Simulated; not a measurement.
# Mg: trial inputs, part 2 of 2

Aim: change settings of a sound input for Mg at random, sound and unsound, see how each run ends, and step back from each failure until it runs.

DFT PBE, scalar-relativistic, plane waves, PAW for the reference; the trials change it, as their inputs show. Earlier steps stand in the parts before.

These settings were drawn at random to show what each does; none of the numbers is a converged property of the crystal.

The input of step 2, to which the differences refer:

```yaml
crystal:
  lattice:
    - [-1.83599163, 1.83599163, 1.67940402]
    - [1.83599163, -1.83599163, 1.67940402]
    - [1.83599163, 1.83599163, -1.67940402]
  atoms:
    - { symbol: Mg, position: [0.0, 0.0, 0.0] }
basis:
  ecutwfc: 420
kpoints:
  mp_grid: { grid: [6, 6, 6] }
hamiltonian:
  xc: pbe
scf:
  occupations: { method: gaussian, width: 0.1 }
output:
  forces: true
  stress: true
  eigenvalues: true
```

**8. Trial 6**

Edit input.yaml of step 2 so:

```diff
@@ -10,3 +10,3 @@
 kpoints:
-  mp_grid: { grid: [6, 6, 6] }
+  mp_grid: { kspacing: 0.35 }
 hamiltonian:
@@ -14,3 +14,3 @@
 scf:
-  occupations: { method: gaussian, width: 0.1 }
+  occupations: { method: tetrahedron_uncorrected }
 output:
```

The run is started by

```bash
dft run input.yaml --threads 1 --pin off --max-ram 1331MiB --backend cpu --events-out ev --progress --plain --runs-dir out
```

Standard output, cut to the lines that bear on the results:

```text
Warning: RAYON_NUM_THREADS=1 ignored (pool sized by the plan → 1); use --threads N
[...]
Pseudopotentials: kind: paw
Pseudopotential: Mg, paw, valence charge 10, recommended cutoff 420 eV (normal), Mg.paw
Functional definition: PBE
[...]
Crystal: 1 atoms, lattice volume = 22.644 Å³
Basis set: ecut = 420 eV, 433 PW (Γ), exchange–correlation on 48×48×48 points (8 copies of the dense FFT grid, shifted against one another)
Bands: 9, of which v1, the nominal top of the filled ones, is band 5 counted from 1 (4 counted from 0)
Symmetry: 16 space group operations
Space group: I4/mmm (ITA 139), of the structure as read, at distance tolerance 2.8e-5 Å
k-points: 59 of 512
[...]
SCF iter   1: F=—  HF=-1923.685483 eV  |F-HF|=—  |Δ(HF+E_count)|=         —  Δρ=6.71e-4  dr2=1.05e-4  ethr=1.77e-3  ⟨swp⟩=6.0  Hψ=3912  notcnv=0
[...]
SCF iter   6: F=-1923.685631 eV  HF=-1923.685631 eV  |F-HF|=1.93e-11  |Δ(HF+E_count)|=   2.78e-9  Δρ=4.23e-7  dr2=2.69e-11  ethr=6.32e-11  ⟨swp⟩=1.5  Hψ=1839  notcnv=0
[...]
SCF converged after 6 iterations
Free energy (F): -1923.685631 eV
[...]
E sigma→0 (E₀):  -1923.685631 eV
Entropy (-TS):   -0.000001 eV (-0.001 meV/atom)
Fermi energy:    5.917885 eV
[...]
--- Forces (eV/Å), atoms counted from 1 ---
  atom   1  Mg     0.00000000     0.00000000     0.00000000
[...]
--- Stress (GPa, compression-positive) ---
        0.588789       0.000000       0.000000
        0.000000       0.588789      -0.000000
        0.000000      -0.000000      -0.296272
  P = ⅓ Tr σ = 0.2938 GPa (2.938 kbar)
--- Band table (eV; the first three rows and the last of 59) ---
  k-point 0: bands = ["-70.2691", "-37.0057", "-37.0057", "-37.0001", "-1.2243", "17.7255", "19.5770", "19.5770", "19.9081"]
[...]
```

Wall time 2.5 s (1 thread of an x86-64 CPU, shared host); peak memory 0.27 GiB.

The run converges in 6 SCF iterations on 59 irreducible k-points: energy 72.2 meV per atom above the reference, pressure 0.29 GPa, no gap on the mesh.

**9. Trial 7**

input.yaml reads:

```yaml
crystal:
  lattice:
    - [-1.83599163, 1.83599163, 1.67940402]
    - [1.83599163, -1.83599163, 1.67940402]
    - [1.83599163, 1.83599163, -1.67940402]
  atoms:
    - { symbol: Mg, position: [0.0, 0.0136166198, 0.0136166198] }
basis:
  ecutwfc: "44 Ry"
kpoints:
  mp_grid: { grid: [4, 4, 4] }
hamiltonian:
  xc: pbesol
scf:
  occupations: { method: cold, width: 0.018 }
output:
  forces: true
  stress: true
  eigenvalues: true
```

The run is started by

```bash
dft run input.yaml --threads 1 --pin off --max-ram 1331MiB --backend cpu --events-out ev --progress --plain --runs-dir out
```

Standard output, cut to the lines that bear on the results:

```text
Warning: RAYON_NUM_THREADS=1 ignored (pool sized by the plan → 1); use --threads N
[...]
Pseudopotentials: kind: paw
Pseudopotential: Mg, paw, valence charge 10, recommended cutoff 420 eV (normal), Mg.paw
Functional definition: PBEsol
[...]
Crystal: 1 atoms, lattice volume = 22.644 Å³
Basis set: ecut = 598.650497411736 eV, 743 PW (Γ), exchange–correlation on 50×50×50 points (8 copies of the dense FFT grid, shifted against one another)
Bands: 9, of which v1, the nominal top of the filled ones, is band 5 counted from 1 (4 counted from 0)
Symmetry: 16 space group operations
Space group: I4/mmm (ITA 139), of the structure as read, at distance tolerance 2.8e-5 Å
k-points: 13 of 64
[...]
SCF iter   1: F=—  HF=-1912.050289 eV  |F-HF|=—  |Δ(HF+E_count)|=         —  Δρ=2.85e-3  dr2=1.75e-3  ethr=1.77e-3  ⟨swp⟩=6.0  Hψ=873  notcnv=0
[...]
SCF iter   5: F=-1912.049538 eV  HF=-1912.049538 eV  |F-HF|=1.83e-10  |Δ(HF+E_count)|=   3.64e-8  S|Δr|=    0.00e0  Δρ=2.88e-6  dr2=1.03e-9  ethr=4.66e-10  ⟨swp⟩=1.8  Hψ=369  notcnv=0
[...]
SCF converged after 5 iterations
Stability not checked: this state was not tested for a lower state beside it, because cold or Methfessel-Paxton smearing, or corrected tetrahedra, fill the levels in a way that the test cannot read (fill_not_monotonic; see scf.lower_state_search)
Free energy (F): -1912.049538 eV
[...]
E sigma→0 (E₀):  -1912.049333 eV
Entropy (-TS):   -0.000613 eV (-0.613 meV/atom)
Fermi energy:    5.529988 eV
[...]
--- Forces (eV/Å), atoms counted from 1 ---
  atom   1  Mg    -0.00000000     0.00000000     0.00000000
[...]
--- Stress (GPa, compression-positive) ---
        0.171274       0.000000       0.000000
        0.000000       0.171274      -0.000000
        0.000000       0.000000      -1.537513
  P = ⅓ Tr σ = -0.3983 GPa (-3.983 kbar)
--- Band table (eV; the first three rows and the last of 13) ---
  k-point 0: bands = ["-69.9483", "-36.8768", "-36.8694", "-36.8694", "-1.2670", "17.6974", "19.5500", "19.5500", "19.8744"]
[...]
```

Run time: 1.8 s. Hardware: 1 thread of an x86-64 CPU, shared host; peak memory 0.27 GiB.

The run converges in 5 SCF iterations on 13 irreducible k-points: pressure -0.40 GPa, no gap on the mesh.

**10. Trial 8**

Edit input.yaml of step 2 so:

```diff
@@ -12,3 +12,3 @@
 hamiltonian:
-  xc: pbe
+  xc: lda
 scf:
```

The run is started by

```bash
dft run input.yaml --threads 1 --pin off --max-ram 1331MiB --backend cpu --events-out ev --progress --plain --runs-dir out
```

Standard output, cut to the lines that bear on the results:

```text
Warning: RAYON_NUM_THREADS=1 ignored (pool sized by the plan → 1); use --threads N
[...]
Pseudopotentials: kind: paw
Pseudopotential: Mg, paw, valence charge 10, recommended cutoff 420 eV (normal), Mg.paw
Functional definition: SPW92
[...]
Crystal: 1 atoms, lattice volume = 22.644 Å³
Basis set: ecut = 420 eV, 433 PW (Γ)
Bands: 9, of which v1, the nominal top of the filled ones, is band 5 counted from 1 (4 counted from 0)
Symmetry: 16 space group operations
Space group: I4/mmm (ITA 139), of the structure as read, at distance tolerance 2.8e-5 Å
k-points: 30 of 216
[...]
SCF iter   1: F=—  HF=-1901.559415 eV  |F-HF|=—  |Δ(HF+E_count)|=         —  Δρ=6.30e-3  dr2=3.23e-3  ethr=1.77e-3  ⟨swp⟩=5.6  Hψ=1906  notcnv=0
[...]
SCF iter   6: F=-1901.555708 eV  HF=-1901.555708 eV  |F-HF|=2.05e-11  |Δ(HF+E_count)|=  4.76e-10  Δρ=3.11e-7  dr2=2.14e-11  ethr=1.94e-11  ⟨swp⟩=2.0  Hψ=713  notcnv=0
[...]
SCF converged after 6 iterations
Free energy (F): -1901.555708 eV
[...]
E sigma→0 (E₀):  -1901.553994 eV
Entropy (-TS):   -0.003429 eV (-3.429 meV/atom)
Fermi energy:    5.724708 eV
[...]
--- Forces (eV/Å), atoms counted from 1 ---
  atom   1  Mg     0.00000000     0.00000000    -0.00000000
[...]
--- Stress (GPa, compression-positive) ---
       -2.982649       0.000000       0.000000
        0.000000      -2.982649      -0.000000
        0.000000       0.000000       1.559510
  P = ⅓ Tr σ = -1.4686 GPa (-14.686 kbar)
--- Band table (eV; the first three rows and the last of 30) ---
  k-point 0: bands = ["-69.7700", "-37.1826", "-37.1826", "-37.1700", "-1.4042", "17.4627", "19.2851", "19.2851", "19.7019"]
[...]
```

Wall time 1.7 s (1 thread of an x86-64 CPU, shared host); peak memory 0.26 GiB.

The run converges in 6 SCF iterations on 30 irreducible k-points: pressure -1.47 GPa, no gap on the mesh.

**11. Trial 9**

Edit input.yaml of step 2 so:

```diff
@@ -8,3 +8,3 @@
 basis:
-  ecutwfc: 420
+  ecutwfc: "0.4 keV"
 kpoints:
@@ -15,2 +15,4 @@
   occupations: { method: gaussian, width: 0.1 }
+  n_extra_bands: 30
+  max_iter: 85
 output:
@@ -19 +21,2 @@
   eigenvalues: true
+  optics: { e_range: [0, 10], sigma: 0.2 }
```

The run is started by

```bash
dft run input.yaml --threads 1 --pin off --max-ram 1331MiB --backend cpu --events-out ev --progress --plain --runs-dir out
```

Standard output:

```text
Error: YAML parse error: error: line 9 column 12: unknown unit factor `keV`
  --> <input>:9:12
   |
 7 |     - { symbol: Mg, position: [0.0, 0.0, 0.0] }
 8 | basis:
 9 |   ecutwfc: "0.4 keV"
   |            ^ unknown unit factor `keV`
10 | kpoints:
11 |   mp_grid: { grid: [6, 6, 6] }
   |
```

Run time: 0.05 s. Hardware: 1 thread, shared host; peak memory 0.05 GiB.

The program refuses the input.

**12. Trial 9, with the wavefunction cutoff set back**

Edit input.yaml of step 11 so:

```diff
@@ -8,3 +8,3 @@
 basis:
-  ecutwfc: "0.4 keV"
+  ecutwfc: 420
 kpoints:
```

The run is started by

```bash
dft run input.yaml --threads 1 --pin off --max-ram 1331MiB --backend cpu --events-out ev --progress --plain --runs-dir out
```

Standard output:

```text
Warning: RAYON_NUM_THREADS=1 ignored (pool sized by the plan → 1); use --threads N
scf.n_extra_bands = 30 over 5 filled bands (N_el = 10.0): the run solves 35 bands
Engine: dft, x86_64-unknown-linux-gnu
Pseudopotentials: kind: paw
Pseudopotential: Mg, paw, valence charge 10, recommended cutoff 420 eV (normal), Mg.paw
Functional definition: PBE
  parameter kappa = 0.804
  parameter beta = 0.06672455060314922
  exchange = pbe_x(kappa = kappa, mu = beta*pi^2/3)
  correlation = pbe_c(beta = beta)
Crystal: 1 atoms, lattice volume = 22.644 Å³
Basis set: ecut = 420 eV, 433 PW (Γ), exchange–correlation on 48×48×48 points (8 copies of the dense FFT grid, shifted against one another)
Bands: 35, of which v1, the nominal top of the filled ones, is band 5 counted from 1 (4 counted from 0)
Symmetry: 16 space group operations
Space group: I4/mmm (ITA 139), of the structure as read, at distance tolerance 2.8e-5 Å
k-points: 30 of 216
Non-local potential: Mg, projectors of the file, l = 0: 3, l = 1: 2, l = 2: 1
PAW form: soft (Blöchl's): semilocal exchange-correlation on the pseudo side does not see the compensation charge
PAW one-centre angular grid: Mg, 110 points (default); XC on 64 Gauss nodes
Initial density: superposition of atomic densities (neutral atoms: chi_scale 0, normalization atom), corrected by the library's trained network
Initial wavefunctions: pseudopotential atomic-orbital guess
Functional: x = pbe(κ = 0.804, μ = 0.2195149727645171), c = pbe(β = 0.06672455060314922)
SCF iter   1: F=—  HF=-1923.759919 eV  |F-HF|=—  |Δ(HF+E_count)|=         —  Δρ=5.90e-4  dr2=8.86e-5  ethr=1.77e-3  ⟨swp⟩=6.4  Hψ=4270  notcnv=0  defer=581
preconditioner: auto → none  [metal: Δε(μ)=0.055 eV  Ē_g=37.769 eV  σ=0.100 eV  W_gap=0.30  n_scr=0 (ndim 8)  ℏωp=11.0 eV  f_vac=0.000  D(μ)=0.87/eV (n_scr^D=12)]
SCF iter   2: F=—  HF=-1923.759993 eV  |F-HF|=—  |Δ(HF+E_count)|=   7.36e-5  Δρ=2.66e-4  dr2=1.53e-5  ethr=8.86e-7  ⟨swp⟩=1.9  Hψ=1377  notcnv=0  defer=608
SCF iter   3: F=—  HF=-1923.759996 eV  |F-HF|=—  |Δ(HF+E_count)|=   3.19e-6  Δρ=5.29e-5  dr2=3.42e-7  ethr=1.53e-7  ⟨swp⟩=1.9  Hψ=427  notcnv=0  defer=608
SCF iter   4: F=—  HF=-1923.759994 eV  |F-HF|=—  |Δ(HF+E_count)|=   1.53e-6  Δρ=1.33e-5  dr2=1.79e-8  ethr=3.42e-9  ⟨swp⟩=2.2  Hψ=486  notcnv=0  defer=608
SCF iter   5: F=—  HF=-1923.759994 eV  |F-HF|=—  |Δ(HF+E_count)|=   2.73e-9  Δρ=1.02e-6  dr2=1.04e-10  ethr=1.79e-10  ⟨swp⟩=2.0  Hψ=494  notcnv=0  defer=608
SCF iter   6: F=-1923.759994 eV  HF=-1923.759994 eV  |F-HF|=5.46e-12  |Δ(HF+E_count)|=  9.32e-11  Δρ=1.50e-7  dr2=3.94e-12  ethr=1.00e-12  ⟨swp⟩=11.3  Hψ=6079  notcnv=0
SCF 1 converged in 6 iterations: F = -1923.759994 eV  dr2 = 3.94e-12
Optics k sum: 0 of 30 k-points
[...]
```

It took 55 s on 1 thread of an x86-64 CPU, shared host.

Time ran out before the run ended; nothing from it is used below.

The trial was not followed further.

**13. The trials side by side**

The summary covers parts 1 to 2.

```
trial                                                                                         keys drawn  first outcome                 set back  last run, energy against the reference (per atom)  its CPU time
    1  the structure, the wavefunction cutoff, the k-points, the spin settings, the task, the functional      converged                     none                                                n/a         4.6 s
    2                                        the band count, the wavefunction cutoff, the density cutoff      converged                     none                                          -0.19 meV         2.5 s
    3                                          the k-points, the occupations, the grid and accuracy keys      converged                     none                                            114 meV         1.1 s
    4                                                               the task, the grid and accuracy keys      converged                     none                                           0.00 meV         1.6 s
    5                                                                          the dispersion correction      converged                     none                                                n/a         1.2 s
    6                                                                      the k-points, the occupations      converged                     none                                           72.2 meV         1.9 s
    7              the structure, the wavefunction cutoff, the k-points, the occupations, the functional      converged                     none                                                n/a         1.1 s
    8                                                                                     the functional      converged                     none                                                n/a         1.1 s
    9                                                  the band count, the wavefunction cutoff, the task        refused  the wavefunction cutoff                                                n/a          50 s
```

Of the 9 drawn inputs in this table 8 converged at once. Energies (at zero smearing) are compared only where functional, U, dispersion, potentials, charge, fields and number of atoms are the reference's. The inputs are trials, many of them unsound on purpose. Their numbers show the effect of the settings and aren't properties of the material.
